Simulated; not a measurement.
**Sc2SnS: one candidate of a structure search**

The task: take a trial cell of Sc2SnS to zero force and stress.

Program: an electronic-structure code. Level of theory: DFT PBE, scalar-relativistic, plane waves, PAW. These are calculated values, not measurements.

## 1. The structure to begin with

The structure is hexagonal, space group P-6m2 (No. 187). Conventional cell: a = 3.941 Å, b = 3.941 Å, c = 5.424 Å, α = 90.00°, β = 90.00°, γ = 120.00°. Sc (site symmetry 3m) is surrounded by 2 Sc at 2.56 to 2.86 Å and 3 S at 2.61 Å and 3 Sn at 2.69 Å. Sn (site symmetry -6m2) is surrounded by 6 Sc at 2.69 Å. S (site symmetry -6m2) is surrounded by 6 Sc at 2.61 Å.

Coordinates:

```
Sc Sn S
1.0
     3.94084    0.00000    0.00000
    -1.97042    3.41287    0.00000
     0.00000    0.00000    5.42401
Sc Sn S
2 1 1
Direct
  0.66667 0.33333 0.23634
  0.66667 0.33333 0.76366
  0.00000 0.00000 0.50000
  0.33333 0.66667 0.00000
```

The cell is invented: species swapped into a database cell of Co2SbAs (P-6m2, No. 187), with Sc on the Co sites, Sn on the Sb sites and S on the As sites. Its size is a rough estimate.

## 2. A first look at the guess

Input file input.yaml:

```yaml
crystal:
  lattice:
    - [3.94083912, 0.0, 0.0]
    - [-1.97041956, 3.41286679, 0.0]
    - [0.0, 0.0, 5.42400666]
  atoms:
    - { symbol: Sc, position: [0.66666667, 0.33333333, 0.23633599] }
    - { symbol: Sc, position: [0.66666667, 0.33333333, 0.76366401] }
    - { symbol: Sn, position: [0.0, 0.0, 0.5] }
    - { symbol: S, position: [0.33333333, 0.66666667, 0.0] }
basis:
  ecutwfc: 420
kpoints:
  mp_grid: { grid: [6, 6, 4] }
hamiltonian:
  xc: pbe
scf:
  occupations: { method: gaussian, width: 0.1 }
  lower_state_search: "off"
output:
  forces: true
  stress: true
  eigenvalues: true
```

Command:

```
dft run input.yaml --threads 1 --pin off --max-ram 2560MiB --backend cpu --events-out ev --progress --plain --runs-dir out
```

The program printed, cut to the lines that bear on the results:

```text
[...]
SCF converged after 7 iterations
Free energy (F): -11199.838673 eV
[...]
E sigma→0 (E₀):  -11199.834476 eV
Entropy (-TS):   -0.008393 eV (-2.098 meV/atom)
Fermi energy:    12.505951 eV
[...]
--- Forces (eV/Å), atoms counted from 1 ---
  atom   1  Sc    -0.00000000     0.00000000    -0.51074651
  atom   2  Sc    -0.00000000     0.00000000     0.51074651
  atom   3  Sn    -0.00000000     0.00000000    -0.00000000
  atom   4  S      0.00000000    -0.00000000     0.00000000
[...]
--- Stress (GPa, compression-positive) ---
       16.046103       0.000000      -0.000000
        0.000000      16.046103      -0.000000
       -0.000000      -0.000000      45.586384
  P = ⅓ Tr σ = 25.8929 GPa (258.929 kbar)
--- Band table (eV; the first three rows and the last of 21) ---
  k-point 0: bands = ["-36.3794", "-36.1809", "-15.7019", "-15.0821", "-15.0821", "-14.9105", "-14.9105", "-14.4568", "-7.7603", "-7.7603", "-7.7348", "-7.7348", "-7.7199", "-1.2734", "5.0336", "7.2632", "8.4726", "8.4726", "12.1392", "13.0013", "13.0013", "13.9983", "13.9983", "14.2369", [...]
[...]
```

Wall time 9 s (1 thread of Intel Xeon at 2.50GHz (Skylake/Cascade Lake), shared host); peak memory 0.35 GiB.

The probe gives pressure 25.9 GPa, largest force 0.51 eV/Å, gap on this mesh none (metal). A guess like this is first relaxed loosely on the coarse mesh.

(Continued in part 2 of 3.)
